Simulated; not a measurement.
## Molecular dynamics of Na$_{6}$S$_{2}$ClO$_{8}$F

Input:

```yaml
accuracy: low
crystal:
  lattice:
    - [0.0, 5.2149181451, 5.2149181451]
    - [5.2149181451, 0.0, 5.2149181451]
    - [5.2149181451, 5.2149181451, 0.0]
  atoms:
    - { symbol: Na, position: [0.81036361, 0.2350191, 0.251116] }
    - { symbol: Na, position: [0.24734312, 0.66768095, 0.27248115] }
    - { symbol: Na, position: [0.25973378, 0.75366375, 0.7368533] }
    - { symbol: Na, position: [0.72111349, 0.21244177, 0.81885442] }
    - { symbol: Na, position: [0.22180679, 0.25894682, 0.73845956] }
    - { symbol: Na, position: [0.77532798, 0.75250643, 0.2272312] }
    - { symbol: S, position: [0.23952714, 0.24036481, 0.25678226] }
    - { symbol: S, position: [0.76356861, 0.74023596, 0.74020504] }
    - { symbol: Cl, position: [0.00923845, 0.0092337, -0.01384766] }
    - { symbol: O, position: [0.19748243, 0.16947671, 0.13585631] }
    - { symbol: O, position: [0.52827192, 0.87396975, 0.75174583] }
    - { symbol: O, position: [0.1336783, 0.14312192, 0.50073004] }
    - { symbol: O, position: [0.84342435, 0.49225143, 0.80785667] }
    - { symbol: O, position: [0.48501564, 0.16939028, 0.20248099] }
    - { symbol: O, position: [0.81596574, 0.79317071, 0.88195798] }
    - { symbol: O, position: [0.14231943, 0.49697354, 0.19202372] }
    - { symbol: O, position: [0.89851576, 0.82113797, 0.49090838] }
    - { symbol: F, position: [0.46377513, 0.5171923, 0.48045823] }
basis:
  ecutwfc: 420.0
kpoints:
  mp_grid: { grid: [2, 2, 2] }
hamiltonian:
  xc: pbesol
scf:
  occupations: { method: fermi_dirac, width: 0.05 }
  lower_state_search: "off"
md:
  timestep: 1
  n_steps: 190
  ensemble: nvt_langevin
  temperature: 650.0
  initial_velocities: maxwell_boltzmann
  seed: 363978
  friction: 0.02
```

Command:

```bash
$ dft run input.yaml --threads 1 --pin off --max-ram 3072MiB --backend cpu --events-out ev --progress --plain --runs-dir out
```

It goes on from the last frame of an earlier run, with new velocities.

Output, in part (step lines):

```
md step     0: t =     0.00 fs  T =   613.9 K  F+E_penalty+E_count = -16982.36366199 eV  E_kin = 1.428323 eV  (9 SCF iters)
md step     1: t =     1.00 fs  T =   556.9 K  F+E_penalty+E_count = -16982.30393133 eV  E_kin = 1.295686 eV  (8 SCF iters)
md step     2: t =     2.00 fs  T =   501.3 K  F+E_penalty+E_count = -16982.22585894 eV  E_kin = 1.166333 eV  (9 SCF iters)
md step     3: t =     3.00 fs  T =   446.9 K  F+E_penalty+E_count = -16982.14611057 eV  E_kin = 1.039858 eV  (9 SCF iters)
md step     4: t =     4.00 fs  T =   448.3 K  F+E_penalty+E_count = -16982.08211612 eV  E_kin = 1.043159 eV  (8 SCF iters)
md step     5: t =     5.00 fs  T =   436.6 K  F+E_penalty+E_count = -16982.03748652 eV  E_kin = 1.015839 eV  (6 SCF iters)
md step     6: t =     6.00 fs  T =   448.1 K  F+E_penalty+E_count = -16982.02179098 eV  E_kin = 1.042639 eV  (7 SCF iters)
md step     7: t =     7.00 fs  T =   508.7 K  F+E_penalty+E_count = -16982.03191373 eV  E_kin = 1.183520 eV  (6 SCF iters)
[... lines left out ...]
md step   189: t =   189.00 fs  T =   754.3 K  F+E_penalty+E_count = -16982.06973727 eV  E_kin = 1.755101 eV  (6 SCF iters)
md step   190: t =   190.00 fs  T =   752.1 K  F+E_penalty+E_count = -16982.08549776 eV  E_kin = 1.749925 eV  (8 SCF iters)
```

The steps, from the saved trajectory:

```
time (fs)  T (K)  potential energy less start (eV)
      0.0    614                             0.000
      6.0    448                             0.342
     12.0    622                             0.162
     18.0    522                             0.193
     24.0    512                             0.374
     30.0    703                            -0.134
     36.0    499                             0.138
     42.0    556                             0.233
     48.0    559                             0.128
     54.0    609                             0.188
     60.0    674                             0.136
     66.0    748                             0.217
     72.0    524                             0.523
     78.0    583                             0.620
     84.0    595                             0.510
     90.0    717                             0.544
     96.0    722                             0.557
    102.0    841                             0.361
    108.0    782                             0.443
    114.0    845                             0.273
    120.0    885                             0.179
    126.0    751                             0.397
    132.0    655                             0.681
    138.0    659                             0.624
    144.0    770                             0.356
    150.0    732                             0.424
    156.0    711                             0.404
    162.0    797                             0.313
    168.0    628                             0.428
    174.0    635                             0.485
    180.0    623                             0.523
    186.0    631                             0.394
```

All steps were run. The mean temperature of the second half is 12 % above the set value. A run of 0.19 ps of so small a system gives no equilibrium averages. Limits of this set-up: low accuracy level.

Mean squared displacements from the first frame to the last, about the centre of mass: Na 0.48 Å², S 0.05 Å², Cl 0.11 Å², O 0.62 Å², F 0.91 Å².

Last frame:

```xyz
18
Lattice="0.0000 5.2149 5.2149 5.2149 0.0000 5.2149 5.2149 5.2149 0.0000" Properties=species:S:1:pos:R:3
Na 2.732 4.980 5.082
Na 5.117 2.721 5.909
Na 8.014 4.701 5.011
Na 5.870 7.513 5.409
Na 5.018 5.165 2.409
Na 5.697 4.941 7.972
S 2.394 2.518 2.781
S 7.905 7.762 8.101
Cl 0.133 -0.016 -0.022
O 1.163 1.672 2.581
O 8.398 6.726 7.101
O 2.262 3.822 1.847
O 6.776 8.466 7.454
O 2.357 2.960 4.158
O 8.961 8.814 8.420
O 3.605 1.786 2.420
O 7.489 7.053 9.325
F 4.841 5.558 5.722
```

Time of the run: 27 min on 1 thread of Arm Neoverse V1, with other jobs on the host, peak memory 0.69 GiB.
